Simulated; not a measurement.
# InGaAs2: structure and electronic properties

The task, for InGaAs2: relax cell and atoms and see how the gap depends on the functional.

Program: an electronic-structure code. Level of theory: DFT PBE, scalar-relativistic, plane waves, PAW. These are calculated values, not measurements.

### 1 The system as given

Symmetry: R3m, No. 160, trigonal system. Conventional cell: a = 4.229 Å, b = 4.229 Å, c = 20.702 Å, α = 90.00°, β = 90.00°, γ = 120.00°. In (site symmetry 3m) has 4 As at 2.62 to 2.68 Å as nearest neighbours. Ga (site symmetry 3m) has 4 As at 2.48 to 2.56 Å as nearest neighbours. As (site symmetry 3m) is surrounded by 1 Ga at 2.48 Å and 3 In at 2.62 Å. As (site symmetry 3m) is surrounded by 3 Ga at 2.56 Å and 1 In at 2.68 Å.

Structure file:

```
CELL_PARAMETERS angstrom
2.11442 1.22076 6.90051
-2.11442 1.22076 6.90051
0.00000 -2.44152 6.90051
ATOMIC_POSITIONS crystal
In 0.62486 0.62486 0.62486
Ga 0.12479 0.12479 0.12479
As 0.00475 0.00475 0.00475
As 0.49560 0.49560 0.49560
```

Source of the structure: the Materials Project (structure only).

### 2 Probe: one point at the start

input.yaml reads:

```yaml
crystal:
  lattice:
    - [2.1144150349, 1.2207580896, 6.9005105933]
    - [-2.1144150349, 1.2207580896, 6.9005105933]
    - [0.0, -2.4415161791, 6.9005105933]
  atoms:
    - { symbol: In, position: [0.624858, 0.624858, 0.624858] }
    - { symbol: Ga, position: [0.124789, 0.124789, 0.124789] }
    - { symbol: As, position: [0.00475, 0.00475, 0.00475] }
    - { symbol: As, position: [0.495604, 0.495604, 0.495604] }
basis:
  ecutwfc: 420
kpoints:
  mp_grid: { grid: [6, 6, 6] }
hamiltonian:
  xc: pbe
scf:
  occupations: { method: gaussian, width: 0.1 }
output:
  forces: true
  stress: true
  eigenvalues: true
```

On the command line:

```
dft run input.yaml --threads 2 --pin off --max-ram 5120MiB --backend cpu --events-out ev --progress --plain --runs-dir out
```

The program printed (excerpt; [...] marks lines left out):

```text
[...]
SCF converged after 8 iterations
Free energy (F): -19094.194394 eV
[...]
E sigma→0 (E₀):  -19094.193967 eV
Entropy (-TS):   -0.000854 eV (-0.214 meV/atom)
Fermi energy:    7.285076 eV
[...]
--- Forces (eV/Å), atoms counted from 1 ---
  atom   1  In     0.00000000    -0.00000000    -0.05116030
  atom   2  Ga     0.00000000     0.00000000     0.03082898
  atom   3  As     0.00000000     0.00000000     0.05354760
  atom   4  As     0.00000000    -0.00000000    -0.03321461
[...]
--- Stress (GPa, compression-positive) ---
       -0.099486       0.000000       0.000000
        0.000000      -0.099486       0.000000
        0.000000       0.000000       0.012167
  P = ⅓ Tr σ = -0.0623 GPa (-0.623 kbar)
--- Band table (eV; the first three rows and the last of 32) ---
[...]
```

It took 8.4 s on 2 threads of Intel Xeon at 2.70GHz, shared host; peak memory 0.43 GiB.

From the probe: pressure -0.1 GPa, largest force 0.05 eV/Å, gap on this mesh none (metal). By this gap the next run takes a mesh of 12×12×12.

### 3 Full relaxation

input.yaml, as its differences from that of step 2:

```diff
@@ -13,3 +13,3 @@
 kpoints:
-  mp_grid: { grid: [6, 6, 6] }
+  mp_grid: { grid: [12, 12, 12] }
 hamiltonian:
@@ -22 +22,6 @@
   eigenvalues: true
+relax:
+  adjacent_minimum: "off"
+  f_tol: 0.005
+  max_steps: 80
+  cell: { stress_tol: 0.05 }
```

On the command line:

```
dft run input.yaml --threads 2 --pin off --max-ram 5120MiB --backend cpu --events-out ev --progress --plain --runs-dir out
```

The program printed:

```text
Warning: RAYON_NUM_THREADS=2 ignored (pool sized by the plan → 2); use --threads N
basis.fft_grid_basis auto: the FFT boxes are laid along the combinations [[1, 0, -1], [0, 1, -1], [0, 0, 1]] of the cell's own vectors, 4.229, 4.229 and 7.320 Å long. The dense box has 30×30×50 points. Along the cell's own vectors, as sized, it would have 50×50×50, 2.78 times as many. Of the 6 symmetry operations that the crystal satisfies within crystal.symmetry.tolerance (time reversal apart; of a slab, those that keep its plane) the dense box along the cell's own vectors carries 6, and the one as laid loses 4 of those. basis.fft_grid_basis: typed keeps the cell's own vectors: state it where this run's energies or levels are differenced outside the engine with another run's, or held beside a run that keeps those vectors.
Engine: dft, x86_64-unknown-linux-gnu
Pseudopotentials: kind: paw
Pseudopotential: In, paw, valence charge 13, recommended cutoff 420 eV (normal), In.paw
Pseudopotential: Ga, paw, valence charge 13, recommended cutoff 420 eV (normal), Ga.paw
Pseudopotential: As, paw, valence charge 15, recommended cutoff 420 eV (normal), As.paw
Functional definition: PBE
  parameter kappa = 0.804
  parameter beta = 0.06672455060314922
  exchange = pbe_x(kappa = kappa, mu = beta*pi^2/3)
  correlation = pbe_c(beta = beta)
Crystal: 4 atoms, lattice volume = 106.869 Å³
Basis set: ecut = 420 eV, 2093 PW (Γ), FFT grids on a1−a3, a2−a3, a3, exchange–correlation on 60×60×100 points (8 copies of the dense FFT grid, shifted against one another)
Bands: 34, of which v1, the nominal top of the filled ones, is band 28 counted from 1 (27 counted from 0)
Symmetry: 6 space group operations
Space group: R3m (ITA 160), of the structure as read, at distance tolerance 4.7e-5 Å
k-points: 189 of 1728 (time reversal used)
Non-local potential: In, projectors of the file, l = 0: 2, l = 1: 2, l = 2: 2, l = 3: 2
Non-local potential: Ga, projectors of the file, l = 0: 2, l = 1: 2, l = 2: 3, l = 3: 1
Non-local potential: As, projectors of the file, l = 0: 2, l = 1: 2, l = 2: 3, l = 3: 1
PAW form: soft (Blöchl's): semilocal exchange-correlation on the pseudo side does not see the compensation charge
PAW one-centre angular grid: In, 590 points (default); XC on 64 Gauss nodes
PAW one-centre angular grid: Ga, 590 points (default); XC on 64 Gauss nodes
PAW one-centre angular grid: As, 590 points (default); XC on 64 Gauss nodes
Initial density: superposition of atomic densities (neutral atoms: chi_scale 0, normalization atom), corrected by the library's trained network
Initial wavefunctions: pseudopotential atomic-orbital guess
Functional: x = pbe(κ = 0.804, μ = 0.2195149727645171), c = pbe(β = 0.06672455060314922)
SCF iter   1: F=—  HF=-19094.220138 eV  |F-HF|=—  |Δ(HF+E_count)|=         —  Δρ=2.25e-3  dr2=1.46e-2  ethr=1.77e-3  ⟨swp⟩=6.0  Hψ=25424  notcnv=0
preconditioner: auto → Resta (q_TF=auto, 2.450 Å⁻¹)  ε∞=3.3  [insulator: Δε(μ)=0.149 eV  Ē_g=14.079 eV  σ=0.100 eV  W_gap=0.70  n_scr=28 (ndim 8)  ℏωp=21.6 eV  f_vac=0.112  D(μ)=0.04/eV (n_scr^D=0)  ε∞_Penn≈3.3]
SCF iter   2: F=—  HF=-19094.214589 eV  |F-HF|=—  |Δ(HF+E_count)|=   5.55e-3  Δρ=1.13e-3  dr2=2.79e-3  ethr=2.61e-5  ⟨swp⟩=2.6  Hψ=11162  notcnv=0
SCF iter   3: F=—  HF=-19094.214107 eV  |F-HF|=—  |Δ(HF+E_count)|=   4.82e-4  Δρ=4.94e-4  dr2=3.56e-4  ethr=4.98e-6  ⟨swp⟩=2.0  Hψ=9541  notcnv=0
SCF iter   4: F=—  HF=-19094.214022 eV  |F-HF|=—  |Δ(HF+E_count)|=   8.53e-5  Δρ=2.22e-4  dr2=8.50e-5  ethr=6.36e-7  ⟨swp⟩=2.0  Hψ=9670  notcnv=0
SCF iter   5: F=—  HF=-19094.214063 eV  |F-HF|=—  |Δ(HF+E_count)|=   4.09e-5  Δρ=8.77e-5  dr2=1.50e-5  ethr=1.52e-7  ⟨swp⟩=2.0  Hψ=9541  notcnv=0
SCF iter   6: F=—  HF=-19094.214081 eV  |F-HF|=—  |Δ(HF+E_count)|=   1.79e-5  Δρ=2.89e-5  dr2=1.29e-6  ethr=2.67e-8  ⟨swp⟩=2.0  Hψ=9542  notcnv=0
SCF iter   7: F=—  HF=-19094.214083 eV  |F-HF|=—  |Δ(HF+E_count)|=   2.28e-6  Δρ=1.04e-5  dr2=1.25e-7  ethr=2.30e-9  ⟨swp⟩=2.0  Hψ=11434  notcnv=0
SCF iter   8: F=-19094.214083 eV  HF=-19094.214083 eV  |F-HF|=9.04e-9  |Δ(HF+E_count)|=   2.84e-7  Δρ=3.00e-6  dr2=9.75e-9  ethr=1.79e-10  ⟨swp⟩=8.5  Hψ=29512  notcnv=0
SCF 1 converged in 8 iterations: F = -19094.214083 eV  dr2 = 9.75e-9
relax step   1: F+E_penalty+E_count = -19094.21408342 eV  Δ(F+E_penalty+E_count) = +0.000e0 eV  max|allowed force component| = 5.767e-2 eV/Å  Δτ_max = 0.0000 Å  P = -0.093 GPa  Ω = 106.869 Å³  (8 SCF iters, dr2 threshold 1.00e-7 eV, accepted)
Crystal: 4 atoms, lattice volume = 106.680 Å³
Initial density: handed on by an earlier stage of this run
Initial wavefunctions: those handed on with the density
iter 1 solved again at ethr=1.17e-6 eV; its pass at ethr=3.10e-3 eV (dr2=6.53e-4 eV) is discarded
SCF iter   1: F=—  HF=-19094.214762 eV  |F-HF|=—  |Δ(HF+E_count)|=         —  Δρ=7.37e-4  dr2=6.63e-4  ethr=1.17e-6  ⟨swp⟩=2.1  Hψ=30360  notcnv=0
preconditioner: auto → Kerker (q_TF=auto, 2.450 Å⁻¹)  [metal: Δε(μ)=0.079 eV  Ē_g=14.066 eV  σ=0.100 eV  W_gap=0.42  n_scr=28 (ndim 8)  ℏωp=21.6 eV  f_vac=0.103  D(μ)=0.06/eV (n_scr^D=0)]
SCF iter   2: F=—  HF=-19094.214652 eV  |F-HF|=—  |Δ(HF+E_count)|=   1.10e-4  Δρ=3.97e-4  dr2=3.28e-4  ethr=1.17e-6  ⟨swp⟩=1.0  Hψ=6426  notcnv=0
SCF iter   3: F=—  HF=-19094.214578 eV  |F-HF|=—  |Δ(HF+E_count)|=   7.39e-5  Δρ=1.14e-4  dr2=9.15e-5  ethr=5.85e-7  ⟨swp⟩=2.0  Hψ=6895  notcnv=0
SCF iter   4: F=—  HF=-19094.214568 eV  |F-HF|=—  |Δ(HF+E_count)|=   9.99e-6  Δρ=9.69e-5  dr2=2.43e-5  ethr=1.63e-7  ⟨swp⟩=2.0  Hψ=9830  notcnv=0
SCF iter   5: F=—  HF=-19094.214557 eV  |F-HF|=—  |Δ(HF+E_count)|=   1.12e-5  Δρ=4.72e-5  dr2=7.70e-6  ethr=4.34e-8  ⟨swp⟩=2.2  Hψ=10448  notcnv=0
SCF iter   6: F=—  HF=-19094.214556 eV  |F-HF|=—  |Δ(HF+E_count)|=   8.95e-7  Δρ=2.02e-5  dr2=1.12e-6  ethr=1.37e-8  ⟨swp⟩=2.0  Hψ=9830  notcnv=0
SCF iter   7: F=—  HF=-19094.214556 eV  |F-HF|=—  |Δ(HF+E_count)|=   1.90e-7  Δρ=9.36e-6  dr2=2.12e-7  ethr=2.01e-9  ⟨swp⟩=2.0  Hψ=11713  notcnv=0
SCF iter   8: F=-19094.214556 eV  HF=-19094.214556 eV  |F-HF|=2.78e-8  |Δ(HF+E_count)|=   1.49e-9  Δρ=5.36e-6  dr2=7.65e-8  ethr=3.71e-10  ⟨swp⟩=4.1  Hψ=23426  notcnv=0
SCF 2 converged in 8 iterations: F = -19094.214556 eV  dr2 = 7.65e-8
relax step   2: F+E_penalty+E_count = -19094.21455619 eV  Δ(F+E_penalty+E_count) = -4.728e-4 eV  max|allowed force component| = 4.844e-2 eV/Å  Δτ_max = 0.0126 Å  P = -0.052 GPa  Ω = 106.680 Å³  energy of the carried Pulay correction = +3.800e-5 eV  (8 SCF iters, dr2 threshold 2.08e-7 eV, accepted)
Crystal: 4 atoms, lattice volume = 106.651 Å³
iter 1 solved again at ethr=2.06e-7 eV; its pass at ethr=3.10e-3 eV (dr2=1.16e-4 eV) is discarded
SCF iter   1: F=—  HF=-19094.214861 eV  |F-HF|=—  |Δ(HF+E_count)|=         —  Δρ=3.18e-4  dr2=1.17e-4  ethr=2.06e-7  ⟨swp⟩=2.2  Hψ=28167  notcnv=0
preconditioner: auto → Kerker (q_TF=auto, 2.451 Å⁻¹)  [metal: Δε(μ)=0.082 eV  Ē_g=14.068 eV  σ=0.100 eV  W_gap=0.43  n_scr=28 (ndim 8)  ℏωp=21.6 eV  f_vac=0.103  D(μ)=0.06/eV (n_scr^D=0)]
SCF iter   2: F=—  HF=-19094.214843 eV  |F-HF|=—  |Δ(HF+E_count)|=   1.79e-5  Δρ=1.68e-4  dr2=5.71e-5  ethr=2.06e-7  ⟨swp⟩=1.0  Hψ=6426  notcnv=0
SCF iter   3: F=—  HF=-19094.214830 eV  |F-HF|=—  |Δ(HF+E_count)|=   1.22e-5  Δρ=4.93e-5  dr2=1.67e-5  ethr=1.02e-7  ⟨swp⟩=2.0  Hψ=6963  notcnv=0
SCF iter   4: F=—  HF=-19094.214828 eV  |F-HF|=—  |Δ(HF+E_count)|=   2.44e-6  Δρ=4.20e-5  dr2=4.97e-6  ethr=2.97e-8  ⟨swp⟩=2.0  Hψ=9825  notcnv=0
SCF iter   5: F=—  HF=-19094.214826 eV  |F-HF|=—  |Δ(HF+E_count)|=   2.34e-6  Δρ=1.93e-5  dr2=1.32e-6  ethr=8.87e-9  ⟨swp⟩=2.0  Hψ=9942  notcnv=0
SCF iter   6: F=—  HF=-19094.214826 eV  |F-HF|=—  |Δ(HF+E_count)|=   1.16e-7  Δρ=8.54e-6  dr2=1.84e-7  ethr=2.36e-9  ⟨swp⟩=2.0  Hψ=9829  notcnv=0
SCF iter   7: F=-19094.214826 eV  HF=-19094.214826 eV  |F-HF|=8.45e-9  |Δ(HF+E_count)|=   2.81e-8  Δρ=4.44e-6  dr2=4.86e-8  ethr=2.62e-10  ⟨swp⟩=4.1  Hψ=23267  notcnv=0
SCF 3 converged in 7 iterations: F = -19094.214826 eV  dr2 = 4.86e-8
relax step   3: F+E_penalty+E_count = -19094.21482556 eV  Δ(F+E_penalty+E_count) = -2.694e-4 eV  max|allowed force component| = 4.474e-3 eV/Å  Δτ_max = 0.0050 Å  P = -0.015 GPa  Ω = 106.651 Å³  energy of the carried Pulay correction = +4.386e-5 eV  (7 SCF iters, dr2 threshold 1.47e-7 eV, accepted)
Initial wavefunctions: pseudopotential atomic-orbital guess (no wavefunctions were taken with the density)
iter 1 solved again at ethr=3.34e-7 eV; its pass at ethr=3.10e-3 eV (dr2=1.87e-4 eV) is discarded
SCF iter   1: F=—  HF=-19094.214776 eV  |F-HF|=—  |Δ(HF+E_count)|=         —  Δρ=5.40e-6  dr2=5.02e-8  ethr=3.34e-7  ⟨swp⟩=2.0  Hψ=38715  notcnv=0
eigensolver tolerance schedule: the retry pair's looser diagonalisation over-reported the residual by 3720.93 of it (diagonalisation noise at 0.67 of the residual, at the tolerance the schedule requests for it); recorded, not acted on — ethr = c·dr2/N_el stays at c = 1.0e-1
preconditioner: auto → Kerker (q_TF=auto, 2.451 Å⁻¹)  [metal: Δε(μ)=0.087 eV  Ē_g=14.068 eV  σ=0.100 eV  W_gap=0.46  n_scr=28 (ndim 8)  ℏωp=21.6 eV  f_vac=0.104  D(μ)=0.06/eV (n_scr^D=0)]
SCF iter   2: F=—  HF=-19094.214779 eV  |F-HF|=—  |Δ(HF+E_count)|=   3.15e-6  Δρ=3.80e-6  dr2=3.29e-8  ethr=8.96e-11  ⟨swp⟩=2.2  Hψ=11911  notcnv=0
SCF iter   3: F=—  HF=-19094.214779 eV  |F-HF|=—  |Δ(HF+E_count)|=   1.08e-8  Δρ=2.28e-6  dr2=1.87e-8  ethr=5.88e-11  ⟨swp⟩=1.3  Hψ=6495  notcnv=0
SCF iter   4: F=—  HF=-19094.214779 eV  |F-HF|=—  |Δ(HF+E_count)|=   9.62e-9  Δρ=9.11e-7  dr2=3.86e-9  ethr=3.35e-11  ⟨swp⟩=2.0  Hψ=7938  notcnv=0
SCF iter   5: F=—  HF=-19094.214779 eV  |F-HF|=—  |Δ(HF+E_count)|=  7.93e-10  Δρ=4.04e-7  dr2=8.50e-10  ethr=6.89e-12  ⟨swp⟩=2.0  Hψ=11720  notcnv=0
SCF iter   6: F=—  HF=-19094.214779 eV  |F-HF|=—  |Δ(HF+E_count)|=  1.42e-10  Δρ=2.31e-7  dr2=3.30e-10  ethr=1.52e-12  ⟨swp⟩=2.0  Hψ=11720  notcnv=0
SCF iter   7: F=—  HF=-19094.214779 eV  |F-HF|=—  |Δ(HF+E_count)|=  1.09e-10  Δρ=1.48e-7  dr2=8.61e-11  ethr=1.00e-12  ⟨swp⟩=2.0  Hψ=10760  notcnv=0
SCF iter   8: F=-19094.214779 eV  HF=-19094.214779 eV  |F-HF|=0.00e0  |Δ(HF+E_count)|=  1.09e-11  Δρ=5.28e-8  dr2=5.06e-12  ethr=1.00e-12  ⟨swp⟩=4.1  Hψ=22066  notcnv=0
SCF 4 converged in 8 iterations: F = -19094.214779 eV  dr2 = 5.06e-12
relax step   4: F+E_penalty+E_count = -19094.21477919 eV  Δ(F+E_penalty+E_count) = +4.637e-5 eV  max|allowed force component| = 4.500e-3 eV/Å  Δτ_max = 0.0000 Å  P = -0.015 GPa  Ω = 106.651 Å³  stress off target by 1.85e-2 GPa  SCF on the basis re-selected at this cell (its energy is not comparable with the rows above)  (8 SCF iters)
basis re-selected at this cell: Δ(F+E_penalty+E_count) = +4.637e-5 eV, ΔP = +0.000 GPa vs the last step (what re-selecting the basis moved, of the pressure what is left beyond the Pulay correction that the steps carried, after the strain that the cell walked since its last selection, with what the two solves' SCF thresholds leave and, on support functions, any second-order correction that the steps lacked; it is no measure of the basis error at this ecutwfc). This SCF's stress stands 1.85e-2 GPa from its target on what of the cell is left free (relax.cell.stress_tol is 5.00e-2 GPa) and its largest allowed force component is 4.50e-3 eV/Å (relax.f_tol is 5.00e-3 eV/Å): within both
SCF converged after 8 iterations
Free energy (F): -19094.214779 eV
Harris-Foulkes:  -19094.214779 eV  (|F-HF|=0.00e0)
Internal energy: -19094.214484 eV  (E = F + TS)
E sigma→0 (E₀):  -19094.214632 eV
Entropy (-TS):   -0.000295 eV (-0.074 meV/atom)
Fermi energy:    7.356565 eV
--- Per-component energies (eV) ---
  E_band       = -662.263643
  E_kinetic    = 563.354854
  E_local      = -7396.119710  (includes V_loc(G=0)·N_el)
  E_nonlocal   = -549.108465
  E_hartree    = 3643.049498
  E_xc         = -441.538702
  E_vxc        = -314.109684  (∫ρ·V_xc dr)
  E_paw        = -9815.212730  (= ΣΔE_a)
  E_vpaw       = -252.379589  (= ΣTr[D̂ρ^β])
  E_aug_tail   = -0.000058  (compensation charges beyond the density's cutoff)
  E_ewald      = -5098.639172
  E_smearing   = -0.000295  (= −TS)
  E_closure    = -0.000000  (closes the sum)
  Σ components = -19094.214779   (vs F -19094.214779, Δ=0.00e0)
--- Forces (eV/Å), atoms counted from 1 ---
  atom   1  In     0.00000000     0.00000000     0.00256559
  atom   2  Ga    -0.00000000     0.00000000     0.00370378
  atom   3  As     0.00000000    -0.00000000    -0.00176925
  atom   4  As     0.00000000    -0.00000000    -0.00450024
  max |Σ_I F_I| component: 1.20e-7 eV/Å
--- Stress (GPa, compression-positive) ---
       -0.018462       0.000000       0.000000
        0.000000      -0.018462       0.000000
        0.000000       0.000000      -0.009313
  P = ⅓ Tr σ = -0.0154 GPa (-0.154 kbar)
--- Band table (eV; the first three rows and the last of 189) ---
  k-point 0: bands = ["-27.9227", "-27.9227", "-27.9165", "-27.9130", "-27.9130", "-27.6415", "-27.6346", "-27.6346", "-27.6236", "-27.6236", "-7.5609", "-7.5139", "-7.5139", "-7.4695", "-7.4695", "-7.0658", "-7.0131", "-7.0131", "-6.9080", "-6.9080", "-4.6652", "-3.2128", "1.3017", "6.1821", "6.1821", "6.7263", "7.1588", "7.3040", "7.3040", "8.2405", "10.9572", "10.9572", "11.0220", "11.9655"]
  k-point 1: bands = ["-27.9227", "-27.9227", "-27.9164", "-27.9130", "-27.9130", "-27.6415", "-27.6346", "-27.6346", "-27.6236", "-27.6235", "-7.5606", "-7.5157", "-7.5127", "-7.4700", "-7.4694", "-7.0680", "-7.0149", "-7.0099", "-6.9098", "-6.9077", "-4.6012", "-3.1725", "1.3338", "5.4817", "6.0992", "6.1490", "7.0495", "7.1519", "7.9238", "8.7653", "10.8229", "11.1780", "11.2254", "11.7917"]
  k-point 2: bands = ["-27.9227", "-27.9226", "-27.9164", "-27.9131", "-27.9130", "-27.6414", "-27.6347", "-27.6346", "-27.6236", "-27.6234", "-7.5602", "-7.5203", "-7.5094", "-7.4714", "-7.4691", "-7.0785", "-7.0150", "-7.0014", "-6.9143", "-6.9067", "-4.4145", "-3.0609", "1.4073", "4.5320", "5.1452", "5.8942", "6.7228", "6.7961", "8.6855", "9.4705", "10.6041", "11.5302", "11.7258", "11.9646"]
  k-point 188: bands = ["-27.9227", "-27.9227", "-27.9165", "-27.9130", "-27.9130", "-27.6415", "-27.6346", "-27.6346", "-27.6236", "-27.6236", "-7.5592", "-7.5135", "-7.5135", "-7.4692", "-7.4692", "-7.0714", "-7.0136", "-7.0136", "-6.9082", "-6.9082", "-4.2002", "-3.9414", "3.1905", "3.5470", "6.3995", "6.3995", "6.9250", "6.9250", "7.8129", "8.9832", "11.4523", "11.4523", "11.8831", "12.1343"]
--- Relaxed structure (3 steps of the walk, 3 accepted, 1 SCFs on fresh bases) ---
  F+E_penalty+E_count = -19094.21477919 eV   max|allowed force component| = 4.500e-3 eV/Å   (the final SCF, on the basis selected at the relaxed cell)
  cell:  # Å, volume = 106.6511 Å³
    - [2.1102567216466346, 1.2183572863185994, 6.913594928932165]
    - [-2.1102567216466346, 1.2183572863185994, 6.913594928932165]
    - [8.35807001129819e-34, -2.436714572587104, 6.913594928940992]
  atoms:
    - { symbol: In, position: [0.624502574683455, 0.624502574683455, 0.624502574683455] }
    - { symbol: Ga, position: [0.12485373983952294, 0.12485373983952294, 0.12485373983952293] }
    - { symbol: As, position: [0.00513281511803132, 0.00513281511803132, 0.005132815118031319] }
    - { symbol: As, position: [0.49551187035899064, 0.49551187035899064, 0.49551187035899064] }
```

It took 3.1 min on 2 threads of Intel Xeon at 2.70GHz, shared host; peak memory 0.83 GiB.

Relaxation path:

| step | E - E(step 1) (eV/cell) | largest force component (eV/Å) | pressure (GPa) | volume (Å³) |
| --- | --- | --- | --- | --- |
| 1 | 0.0000 | 0.0577 | -0.09 | 106.87 |
| 2 | -0.0005 | 0.0484 | -0.05 | 106.68 |
| 3 | -0.0007 | 0.0045 | -0.02 | 106.65 |
| 4 | -0.0007 | 0.0045 | -0.02 | 106.65 |

Step 1 is the start. Step 4 repeats the geometry before it on a plane-wave basis chosen anew for that cell, so its energy need not be comparable with the rows above.

Lengths and angles in the start's conventional setting:

|  | before | after | change |
| --- | --- | --- | --- |
| a (Å) | 4.229 | 4.221 | -0.2 % |
| b (Å) | 4.229 | 4.221 | -0.2 % |
| c (Å) | 20.702 | 20.741 | +0.2 % |
| volume (Å³/atom) | 26.72 | 26.66 | -0.2 % |
| shortest distance (Å) | 2.485 | 2.483 | -0.1 % |
| space group (0.01 Å) | R3m | R3m | same |

The run keeps the 6 symmetry operations of the start, so it could not have lowered the symmetry.

### 4 A run with other settings

input.yaml reads:

```yaml
crystal:
  lattice:
    - [2.1102567216, 1.2183572863, 6.9135949289]
    - [-2.1102567216, 1.2183572863, 6.9135949289]
    - [0.0, -2.4367145726, 6.9135949289]
  atoms:
    - { symbol: In, position: [0.6245025747, 0.6245025747, 0.6245025747] }
    - { symbol: Ga, position: [0.1248537398, 0.1248537398, 0.1248537398] }
    - { symbol: As, position: [0.0051328151, 0.0051328151, 0.0051328151] }
    - { symbol: As, position: [0.4955118704, 0.4955118704, 0.4955118704] }
basis:
  ecutwfc: 420
  ecutrho_ratio: 2
kpoints:
  mp_grid: { grid: [12, 12, 12] }
hamiltonian:
  xc: pbe
scf:
  occupations: { method: gaussian, width: 0.1 }
  max_iter: 50
output:
  forces: true
  eigenvalues: true
  stress: true
```

On the command line:

```
dft run input.yaml --threads 2 --pin off --max-ram 5120MiB --backend cpu --events-out ev --progress --plain --runs-dir out
```

The program printed (excerpt; [...] marks lines left out):

```text
Warning: basis.ecutrho_ratio = 2 (ecutrho = 840 eV) is below the records' recommended 1680 eV
settings of this run that can trade accuracy for cost: basis.ecutrho_ratio < 4. Do not mix this run's numbers with those of runs without the same settings; the input reference describes each key
Warning: RAYON_NUM_THREADS=2 ignored (pool sized by the plan → 2); use --threads N
[...]
[... 2 set-up lines as earlier in the session ...]
[...]
  atom   3  As     0.00000000    -0.00000000    -0.00247591
  atom   4  As     0.00000000     0.00000000    -0.00334859
[...]
--- Stress (GPa, compression-positive) ---
        0.177195       0.000000       0.000000
        0.000000       0.177195      -0.000000
        0.000000      -0.000000       0.171394
  P = ⅓ Tr σ = 0.1753 GPa (1.753 kbar)
--- Band table (eV; the first three rows and the last of 189) ---
[...]
settings of this run that can trade accuracy for cost: basis.ecutrho_ratio < 4. Do not mix this run's numbers with those of runs without the same settings; the input reference describes each key
```

Run time: 48 s. Hardware: 2 threads of Intel Xeon at 2.70GHz, shared host; peak memory 0.75 GiB.

### 5 A look at that input

The program finished normally, with warnings (cutoff below recommended). Its log warns: «basis.ecutrho_ratio = 2 (ecutrho = 840 eV) is below the records' recommended 1680 eV»

The suspect setting: basis.ecutrho_ratio is 2. The density grid can't hold the products of the orbitals.

The way back: delete basis.ecutrho_ratio (the default then holds).

| run | ending | energy change | pressure (GPa) | gap (eV) | force (eV/Å) | cycles | time |
| --- | --- | --- | --- | --- | --- | --- | --- |
| step 3 | converged | 0 | 0.0 | 0.00 | 0.00 | - | 3.1 min |
| altered | converged | -4.6 meV/atom | 0.2 | 0.00 | 0.00 | 8 | 48 s |

Changing the numerical grids moves the energy by -4.6 meV/atom. The log warns that the cutoff is under what these potentials recommend, so the shift holds truncation error.

[end of part 1 of 2]
